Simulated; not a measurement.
# GeNH₂ (doublet): correlated methods under varied settings at a displaced geometry (v2)

What do other methods and options give for GeNH₂ (doublet) at this geometry, and how long do they take?

Computed with an electronic-structure code, Gaussian basis. Level: the settings change from run to run.

15 further runs of the same task are left out: 6 that didn't finish, 9 set aside as unsound or not needed.

**1. What is computed**

The geometry is a PBE0/def2-TZVP stationary point (not a proven minimum) with its atoms shifted at random (size 0.100 Å). No spin-orbit coupling is included. The filled d shell of Ge may be among the frozen orbitals whatever the setting's name suggests; the logs give the count.

4 atoms, charge 0, spin multiplicity 2.

Atoms are counted from 1 here; the program's logs count them from 0.

Bond lengths: Ge1–N2 1.812 Å, N2–H3 0.990 Å, N2–H4 1.090 Å. Angles: Ge1–N2–H3 125.0°, Ge1–N2–H4 119.4°, H3–N2–H4 112.4°.

**2. NEVPT4(SD)(3,4)/STO-3G**

Contents of in.yaml:

```yaml
crystal:
  periodic: [false, false, false]
  atoms:
    - {symbol: Ge, position_ang: [0.027108, -0.000148, 0.338987]}
    - {symbol: N, position_ang: [-0.137766, 0.008226, -1.465824]}
    - {symbol: H, position_ang: [-0.061146, 0.811905, -2.039307]}
    - {symbol: H, position_ang: [0.021963, -0.915570, -2.021093]}
basis:
  gaussian: {orbitals: STO-3G}
magnetization: {spin_polarized: false, initial_magnetization: 1}
correlation: {method: fic_nevpt4_sd, electrons: all, active_space: {window: {electrons: 3, orbitals: 4}}}
accuracy: high
```

The run is started by

```bash
dft run in.yaml --threads 1 --pin off --events-out ev --progress --plain --max-ram 2393MiB
```

Output:

```text
Functional definition: HF
  name "HF"
  cite "Fock, Z. Phys. 61, 126 (1930) doi:10.1007/BF01340294"
  parent pbe
  exchange = exact_x
  correlation = 0
346 factors; integrals over basis functions are off by at most 4.5e-9 eV
mean field evaluation 1: about -57322.7389 eV, gradient 1.2e1 eV
mean field evaluation 2: about -57322.7969 eV, gradient 1.2e1 eV
mean field evaluation 4: about -57323.2986 eV, gradient 1.3e0 eV
mean field evaluation 8: about -57323.3081 eV, gradient 1.0e-2 eV
mean field evaluation 16: about -57323.2340 eV, gradient 6.8e-1 eV
mean field -57323.30809680 eV, -2106.5927174238 hartree, gradient 2.0e-8 eV, S^2 0.750000; 4 other end points of the search recorded, 0 dependent functions left out
reference -57323.30809680 eV, -2106.5927174238 hartree; 21, 20 occupied and 4, 5 virtual orbitals, 346 factors
state -57323.85267391 eV, -2106.6127302634 hartree
state -57323.85267391 eV, -2106.6127302634 hartree; corrected -57325.87880035 eV, -2106.6871890367 hartree
state -57323.68848484 eV, -2106.6066964264 hartree
state -57323.68848484 eV, -2106.6066964264 hartree; corrected -57325.85175511 eV, -2106.6861951423 hartree
state -57323.85267391 eV, -2106.6127302634 hartree; corrected -57325.87880035 eV, -2106.6871890367 hartree
2 active orbitals were swapped for others, from the solution at -57323.68846613 eV, -2106.6066957386 hartree to that at -57323.85266394 eV, -2106.6127298969 hartree; typed "places" are swapped only where nearly empty or full, and so, without "given_window_search", are "orbital_numbers", "shells" and a window whose orbitals a file names under [Active]
Total energy: -57325.87880035 eV, -2106.6871890367 hartree
```

Wall time 1.5 s (1 thread of Arm Neoverse V2, shared host).

From the report: 24 determinants; active occupations 1.97, 1.00, 0.03, 0.00.

**3. CCSD(T)/6-31G**

Contents of in.yaml:

```yaml
crystal:
  periodic: [false, false, false]
  atoms:
    - {symbol: Ge, position_ang: [0.027108, -0.000148, 0.338987]}
    - {symbol: N, position_ang: [-0.137766, 0.008226, -1.465824]}
    - {symbol: H, position_ang: [-0.061146, 0.811905, -2.039307]}
    - {symbol: H, position_ang: [0.021963, -0.915570, -2.021093]}
basis:
  gaussian: {orbitals: 6-31G}
magnetization: {spin_polarized: true, initial_magnetization: 1}
hamiltonian: {xc: {name: PBE}}
correlation: {method: ccsd_t, electrons: outside_noble_gas}
```

Launched as before.

Output (excerpt; [...] marks lines left out):

```text
Functional definition: PBE
  name "PBE"
  cite "Perdew, Burke & Ernzerhof, Phys. Rev. Lett. 77, 3865 (1996) doi:10.1103/PhysRevLett.77.3865"
  parent pbe
[...]
448 factors; integrals over basis functions are off by at most 5.4e-4 eV
[...]
mean field -58019.66488251 eV, -2132.1833572910 hartree, gradient 2.3e-6 eV, S^2 0.752801; 1 other end points of the search recorded, 0 dependent functions left out
15 core orbitals not correlated: weight in the atoms' cores, before any rotation towards them, 0.995 or more for the frozen orbitals, at most 0.004 for the correlated occupied ones
reference -57976.26547188 eV, -2130.5884583673 hartree; 6, 5 occupied and 21, 22 virtual orbitals, 448 factors
second order -4.51058236 eV of doubles, -0.30489223 eV of singles
cycle   1  -4.61944963 eV  change    1.8e-1 eV  update   8.9e-2
[...]
cycle  11  -4.90279255 eV  change   -4.5e-6 eV  update   8.6e-6
perturbative correction -0.14220646 eV, -0.0052259911 hartree
Total energy: -57981.31047089 eV, -2130.7738586613 hartree
```

It took 1.8 s on 1 thread of Arm Neoverse V2, shared host.

From the report: ⟨S²⟩ of the determinant 0.753 (pure doublet: 0.75); correlation -5.0450 eV; T1 0.018; largest double amplitude 0.05. The orbitals are Kohn-Sham ones, so correlation energy and T1 don't compare with those on Hartree-Fock orbitals.

**4. NEVPT2(5,3)/STO-3G**

Contents of in.yaml:

```yaml
crystal:
  periodic: [false, false, false]
  atoms:
    - {symbol: Ge, position_ang: [0.027108, -0.000148, 0.338987]}
    - {symbol: N, position_ang: [-0.137766, 0.008226, -1.465824]}
    - {symbol: H, position_ang: [-0.061146, 0.811905, -2.039307]}
    - {symbol: H, position_ang: [0.021963, -0.915570, -2.021093]}
basis:
  gaussian: {orbitals: STO-3G, point_charges: [{charge: -1.00, position_ang: [4.512, 0.378, -0.621]}]}
magnetization: {spin_polarized: false, initial_magnetization: 1}
correlation: {method: sc_nevpt2, electrons: outside_noble_gas, active_space: {window: {electrons: 5, orbitals: 3}}}
```

The command is unchanged.

Output (excerpt; [...] marks lines left out):

```text
Functional definition: HF
  name "HF"
  cite "Fock, Z. Phys. 61, 126 (1930) doi:10.1007/BF01340294"
  parent pbe
[...]
270 factors; integrals over basis functions are off by at most 2.7e-5 eV
[...]
mean field -57323.44406816 eV, -2106.5977142789 hartree, gradient 1.3e-6 eV, S^2 0.750000; 3 other end points of the search recorded, 0 dependent functions left out
reference -57323.44406816 eV, -2106.5977142789 hartree; 21, 20 occupied and 4, 5 virtual orbitals, 270 factors
state -57323.44406816 eV, -2106.5977142789 hartree
state -57323.44406816 eV, -2106.5977142789 hartree; corrected -57325.31444338 eV, -2106.6664493005 hartree
WARN: 2 active orbitals are nearly empty or full. The corrections depend on them more than the energy does, and are more stable in an active space without them
Total energy: -57325.31444338 eV, -2106.6664493005 hartree
```

Wall time 0.33 s (1 thread of Arm Neoverse V2, shared host).

From the report: 3 determinants; active occupations 2.00, 2.00, 1.00. The report marks this result as in doubt.

**5. BCCD(T) on ROHF/6-31G***

Contents of in.yaml:

```yaml
crystal:
  periodic: [false, false, false]
  atoms:
    - {symbol: Ge, position_ang: [0.027108, -0.000148, 0.338987]}
    - {symbol: N, position_ang: [-0.137766, 0.008226, -1.465824]}
    - {symbol: H, position_ang: [-0.061146, 0.811905, -2.039307]}
    - {symbol: H, position_ang: [0.021963, -0.915570, -2.021093]}
basis:
  gaussian: {orbitals: "6-31G*"}
magnetization: {spin_polarized: false, initial_magnetization: 1}
correlation: {method: bccd_t, electrons: outside_noble_gas, diis_vectors: 1}
```

Launched as before.

Output (excerpt; [...] marks lines left out):

```text
Functional definition: HF
  name "HF"
  cite "Fock, Z. Phys. 61, 126 (1930) doi:10.1007/BF01340294"
  parent pbe
[...]
510 factors; integrals over basis functions are off by at most 7.1e-4 eV
[...]
mean field -57978.32482254 eV, -2130.6641381083 hartree, gradient 2.1e-6 eV, S^2 0.750000; 5 other end points of the search recorded, 0 dependent functions left out
[...]
determinant -57978.32482254 eV, -2130.6641381083 hartree, with singles and doubles -57985.23801880 eV, -2130.9181933850 hartree
determinant -57977.46811048 eV, -2130.6326545207 hartree, with singles and doubles -57984.26780020 eV, -2130.8825385090 hartree
15 core orbitals not correlated: weight in the atoms' cores, before any rotation towards them, 0.998 or more for the frozen orbitals, at most 0.002 for the correlated occupied ones
reference -57978.32482254 eV, -2130.6641381083 hartree; 6, 5 occupied and 33, 34 virtual orbitals, 510 factors
second order -6.26236983 eV of doubles, -0.05481780 eV of singles
cycle   1  -6.89293323 eV  change    2.0e-2 eV  update   1.0e-2
[...]
cycle  17  -6.89582138 eV  change    1.3e-7 eV  update   1.2e-5
perturbative correction -0.21275946 eV, -0.0078187658 hartree
Total energy: -57985.43340337 eV, -2130.9253736355 hartree
```

It took 3.2 s on 1 thread of Arm Neoverse V2, shared host.

From the report: correlation -7.1086 eV; largest double amplitude 0.05.

**6. HF/6-31G**

Edit in.yaml of step 5 so:

```diff
@@ -8,4 +8,7 @@
 basis:
-  gaussian: {orbitals: "6-31G*"}
-magnetization: {spin_polarized: false, initial_magnetization: 1}
-correlation: {method: bccd_t, electrons: outside_noble_gas, diis_vectors: 1}
+  gaussian: {orbitals: 6-31G}
+magnetization: {spin_polarized: true, initial_magnetization: 1}
+hamiltonian: {xc: hf}
+accuracy: high
+scf: {lower_state_search: off}
+output: {orbitals: {seedname: orbitals}}
```

Same command.

Output:

```text
Functional definition: HF
  name "HF"
  cite "Fock, Z. Phys. 61, 126 (1930) doi:10.1007/BF01340294"
  parent pbe
  exchange = exact_x
  correlation = 0
these checks for a lower state are left out or cut short: stability, starts, cluster_reference, orbital_swaps, neighbouring_geometries, increment
771 factors; integrals over basis functions are off by at most 4.3e-9 eV
mean field evaluation 1: about -57975.0440 eV, gradient 1.9e1 eV
mean field evaluation 2: about -57975.0970 eV, gradient 1.9e1 eV
mean field evaluation 4: about -57976.7896 eV, gradient 1.5e0 eV
mean field evaluation 8: about -57976.8194 eV, gradient 1.7e-1 eV
mean field evaluation 16: about -57976.8211 eV, gradient 2.3e-6 eV
mean field -57976.82107569 eV, -2130.6088764309 hartree, gradient 6.3e-8 eV, S^2 0.757664; 0 other end points of the search recorded, 0 dependent functions left out
reference -57976.82107569 eV, -2130.6088764309 hartree; 21, 20 occupied and 21, 22 virtual orbitals, 771 factors
Total energy: -57976.82107569 eV, -2130.6088764309 hartree
Checks for a lower state left out: stability, starts, cluster_reference, orbital_swaps, neighbouring_geometries, increment
```

Run time: 0.6 s. Hardware: 1 thread of Arm Neoverse V2, shared host.

From the report: ⟨S²⟩ of the determinant 0.758 (pure doublet: 0.75).

**7. CCSD(T) on UHF/cc-pVDZ**

Edit in.yaml of step 6 so:

```diff
@@ -8,7 +8,6 @@
 basis:
-  gaussian: {orbitals: 6-31G}
+  gaussian: {orbitals: cc-pVDZ}
 magnetization: {spin_polarized: true, initial_magnetization: 1}
-hamiltonian: {xc: hf}
-accuracy: high
-scf: {lower_state_search: off}
-output: {orbitals: {seedname: orbitals}}
+correlation: {method: ccsd_t, electrons: outside_noble_gas}
+scf: {omitted_lower_state_checks: [cluster_reference]}
+output: {forces: true}
```

Same command.

Output (excerpt; [...] marks lines left out):

```text
Functional definition: HF
  name "HF"
  cite "Fock, Z. Phys. 61, 126 (1930) doi:10.1007/BF01340294"
  parent pbe
[...]
552 factors; integrals over basis functions are off by at most 1.3e-3 eV
[...]
mean field -57985.60140356 eV, -2130.9315475287 hartree, gradient 2.7e-6 eV, S^2 0.766257; 4 other end points of the search recorded, 0 dependent functions left out
15 core orbitals not correlated: weight in the atoms' cores, before any rotation towards them, 0.998 or more for the frozen orbitals, at most 0.002 for the correlated occupied ones
reference -57985.60140356 eV, -2130.9315475287 hartree; 6, 5 occupied and 30, 31 virtual orbitals, 552 factors
second order -6.46476049 eV of doubles, -0.00000000 eV of singles
cycle   1  -6.77349688 eV  change   -3.1e-1 eV  update   8.3e-2
[...]
cycle  18  -7.08732945 eV  change    8.4e-8 eV  update   2.1e-7
perturbative correction -0.21537782 eV, -0.0079149890 hartree
[...]
Total energy: -57992.90411084 eV, -2131.1999170712 hartree
Atom 0 at     0.027108    -0.000148     0.338987 Å, force    -0.007065     0.061577     0.794964 eV/Å
Atom 1 at    -0.137766     0.008226    -1.465824 Å, force     0.416759    -3.397274    -0.781890 eV/Å
Atom 2 at    -0.061146     0.811905    -2.039307 Å, force     0.038121     1.186069    -1.023517 eV/Å
Atom 3 at     0.021963    -0.915570    -2.021093 Å, force    -0.447815     2.149628     1.010443 eV/Å
Dipole moment:     0.068707    -0.013018    -0.400078 e Å
Checks for a lower state left out: cluster_reference
```

Wall time 3.7 s (1 thread of Arm Neoverse V2, shared host).

From the report: ⟨S²⟩ of the determinant 0.766 (pure doublet: 0.75); correlation -7.3027 eV; T1 0.021; largest double amplitude 0.05.

**8. BCCD(T) on ROHF/cc-pVDZ**

Contents of in.yaml:

```yaml
crystal:
  periodic: [false, false, false]
  atoms:
    - {symbol: Ge, position_ang: [0.027108, -0.000148, 0.338987]}
    - {symbol: N, position_ang: [-0.137766, 0.008226, -1.465824]}
    - {symbol: H, position_ang: [-0.061146, 0.811905, -2.039307]}
    - {symbol: H, position_ang: [0.021963, -0.915570, -2.021093]}
basis:
  gaussian: {orbitals: cc-pVDZ}
magnetization: {spin_polarized: false, initial_magnetization: 1}
correlation: {method: bccd_t, electrons: outside_noble_gas}
scf: {lower_state_search: off}
```

The command is unchanged.

Output (excerpt; [...] marks lines left out):

```text
Functional definition: HF
  name "HF"
  cite "Fock, Z. Phys. 61, 126 (1930) doi:10.1007/BF01340294"
  parent pbe
[...]
552 factors; integrals over basis functions are off by at most 1.3e-3 eV
[...]
mean field -57985.49718564 eV, -2130.9277175908 hartree, gradient 2.0e-6 eV, S^2 0.750000; 0 other end points of the search recorded, 0 dependent functions left out
15 core orbitals not correlated: weight in the atoms' cores, before any rotation towards them, 0.998 or more for the frozen orbitals, at most 0.002 for the correlated occupied ones
reference -57985.49718564 eV, -2130.9277175908 hartree; 6, 5 occupied and 30, 31 virtual orbitals, 552 factors
second order -6.51599040 eV of doubles, -0.05691140 eV of singles
cycle   1  -6.90230559 eV  change   -3.3e-1 eV  update   8.2e-2
[...]
cycle  14  -7.17009155 eV  change    1.3e-5 eV  update   1.1e-5
perturbative correction -0.23462255 eV, -0.0086222197 hartree
Total energy: -57992.90189975 eV, -2131.1998358150 hartree
Checks for a lower state left out: stability, starts, cluster_reference, orbital_swaps, neighbouring_geometries, increment
```

Run time: 1.2 s. Hardware: 1 thread of Arm Neoverse V2, shared host.

From the report: correlation -7.4047 eV; largest double amplitude 0.05.

**9. CCSD/def2-SVPD**

Contents of in.yaml:

```yaml
crystal:
  periodic: [false, false, false]
  atoms:
    - {symbol: Ge, position_ang: [0.027108, -0.000148, 0.338987]}
    - {symbol: N, position_ang: [-0.137766, 0.008226, -1.465824]}
    - {symbol: H, position_ang: [-0.061146, 0.811905, -2.039307]}
    - {symbol: H, position_ang: [0.021963, -0.915570, -2.021093]}
basis:
  gaussian: {orbitals: def2-SVPD, fitting: {mean_field: def2-universal-jkfit}, point_charges: [{charge: -0.50, position_ang: [2.658, -0.047, -0.519]}]}
magnetization: {spin_polarized: true, initial_magnetization: 1}
hamiltonian: {xc: {name: PBE0}}
correlation: {method: ccsd, electrons: outside_noble_gas}
accuracy: high
```

The command is unchanged.

Output (excerpt; [...] marks lines left out):

```text
Functional definition: PBE0
  name "PBE0"
  cite "Adamo & Barone, J. Chem. Phys. 110, 6158 (1999) doi:10.1063/1.478522"
  cite "Perdew, Burke & Ernzerhof, Phys. Rev. Lett. 77, 3865 (1996) doi:10.1103/PhysRevLett.77.3865"
  parent pbe
[...]
379 factors; integrals over basis functions are off by at most 2.2e-1 eV
[...]
mean field -58023.22899969 eV, -2132.3143361814 hartree, gradient 5.4e-8 eV, S^2 0.755734; 2 other end points of the search recorded, 0 dependent functions left out
15 core orbitals not correlated: weight in the atoms' cores, before any rotation towards them, 0.998 or more for the frozen orbitals, at most 0.002 for the correlated occupied ones
reference -57978.14828025 eV, -2130.6576502988 hartree; 6, 5 occupied and 53, 54 virtual orbitals, 379 factors
second order -7.10678877 eV of doubles, -0.19182727 eV of singles
cycle   1  -7.32184455 eV  change   -2.9e-2 eV  update   8.1e-2
[...]
cycle  27  -7.62219046 eV  change   1.3e-10 eV  update  8.9e-10
Total energy: -57985.77047071 eV, -2130.9377606317 hartree
```

Run time: 8.5 s. Hardware: 1 thread of Arm Neoverse V2, shared host; peak memory 0.26 GiB.

From the report: ⟨S²⟩ of the determinant 0.756 (pure doublet: 0.75); correlation -7.6222 eV; T1 0.012; largest double amplitude 0.06. The orbitals are Kohn-Sham ones, so correlation energy and T1 don't compare with those on Hartree-Fock orbitals.

**10. CCSD(T) on ROHF/cc-pVDZ**

Contents of in.yaml:

```yaml
crystal:
  periodic: [false, false, false]
  atoms:
    - {symbol: Ge, position_ang: [0.027108, -0.000148, 0.338987]}
    - {symbol: N, position_ang: [-0.137766, 0.008226, -1.465824]}
    - {symbol: H, position_ang: [-0.061146, 0.811905, -2.039307]}
    - {symbol: H, position_ang: [0.021963, -0.915570, -2.021093]}
basis:
  gaussian: {orbitals: cc-pVDZ}
magnetization: {spin_polarized: false, initial_magnetization: 1}
correlation: {method: ccsd_t, electrons: outside_noble_gas}
accuracy: high
scf: {omitted_lower_state_checks: [cluster_reference]}
output: {forces: true}
```

The command is unchanged.

Output (excerpt; [...] marks lines left out):

```text
Functional definition: HF
  name "HF"
  cite "Fock, Z. Phys. 61, 126 (1930) doi:10.1007/BF01340294"
  parent pbe
[...]
1071 factors; integrals over basis functions are off by at most 4.5e-9 eV
[...]
mean field -57985.49732254 eV, -2130.9277226217 hartree, gradient 4.4e-8 eV, S^2 0.750000; 4 other end points of the search recorded, 0 dependent functions left out
15 core orbitals not correlated: weight in the atoms' cores, before any rotation towards them, 0.998 or more for the frozen orbitals, at most 0.002 for the correlated occupied ones
reference -57985.49732254 eV, -2130.9277226217 hartree; 6, 5 occupied and 30, 31 virtual orbitals, 1071 factors
second order -6.51600194 eV of doubles, -0.05691143 eV of singles
cycle   1  -6.88634733 eV  change   -3.1e-1 eV  update   8.2e-2
[...]
cycle  28  -7.18634312 eV  change  -3.5e-10 eV  update   1.3e-9
perturbative correction -0.21769661 eV, -0.0080002028 hartree
[...]
Total energy: -57992.90136227 eV, -2131.1998160629 hartree
Atom 0 at     0.027108    -0.000148     0.338987 Å, force    -0.007143     0.061585     0.794623 eV/Å
Atom 1 at    -0.137766     0.008226    -1.465824 Å, force     0.416871    -3.397144    -0.781040 eV/Å
Atom 2 at    -0.061146     0.811905    -2.039307 Å, force     0.038084     1.186210    -1.023739 eV/Å
Atom 3 at     0.021963    -0.915570    -2.021093 Å, force    -0.447813     2.149349     1.010156 eV/Å
Dipole moment:     0.068692    -0.013028    -0.400238 e Å
Checks for a lower state left out: cluster_reference
```

Wall time 8.5 s (1 thread of Arm Neoverse V2, shared host).

From the report: correlation -7.4040 eV; T1 0.024; largest double amplitude 0.05.

**11. The runs in one table**

Where basis and cores are those of an earlier UCCSDT(Q)/cc-pVDZ run (-57992.9452 eV), and the state is the same kind, the miss against it is given. † marks a result that the program doubts.

| level | correlated | functions | energy (eV) | from UCCSDT(Q) (meV) | time |
| --- | --- | --- | --- | --- | --- |
| NEVPT4(SD)(3,4)/STO-3G | all | 25 | -57325.8788 |  | 1.5 s |
| CCSD(T)/6-31G (on PBE orbitals) | outside noble gas | 42 | -57981.3105 |  | 1.8 s |
| NEVPT2(5,3)/STO-3G (beside a point charge) † | outside noble gas | 25 | -57325.3144 |  | 0.33 s |
| BCCD(T) on ROHF/6-31G* | outside noble gas | 54 | -57985.4334 |  | 3.2 s |
| HF/6-31G |  | 42 | -57976.8211 |  | 0.6 s |
| CCSD(T) on UHF/cc-pVDZ | outside noble gas | 51 | -57992.9041 | 41.1 | 3.7 s |
| BCCD(T) on ROHF/cc-pVDZ | outside noble gas | 51 | -57992.9019 | 43.3 | 1.2 s |
| CCSD/def2-SVPD (beside a point charge, on PBE0 orbitals) | outside noble gas | 74 | -57985.7705 |  | 8.5 s |
| CCSD(T) on ROHF/cc-pVDZ | outside noble gas | 51 | -57992.9014 | 43.8 | 8.5 s |

**12. Outcome**

| quantity | value |
| --- | --- |
| runs | 9 |
| quickest | NEVPT2(5,3)/STO-3G (beside a point charge) †, 0.33 s |
| slowest | CCSD/def2-SVPD (beside a point charge, on PBE0 orbitals), 8.5 s |

In words: Total energies in different bases, with other cores or another treatment of relativity can't be set against each other. CCSD/def2-SVPD (beside a point charge, on PBE0 orbitals) took 26 times as long as NEVPT2(5,3)/STO-3G (beside a point charge) †; the jobs differ in more than the method. Among the correlated runs with a miss given, it spans +41 to +44 meV.
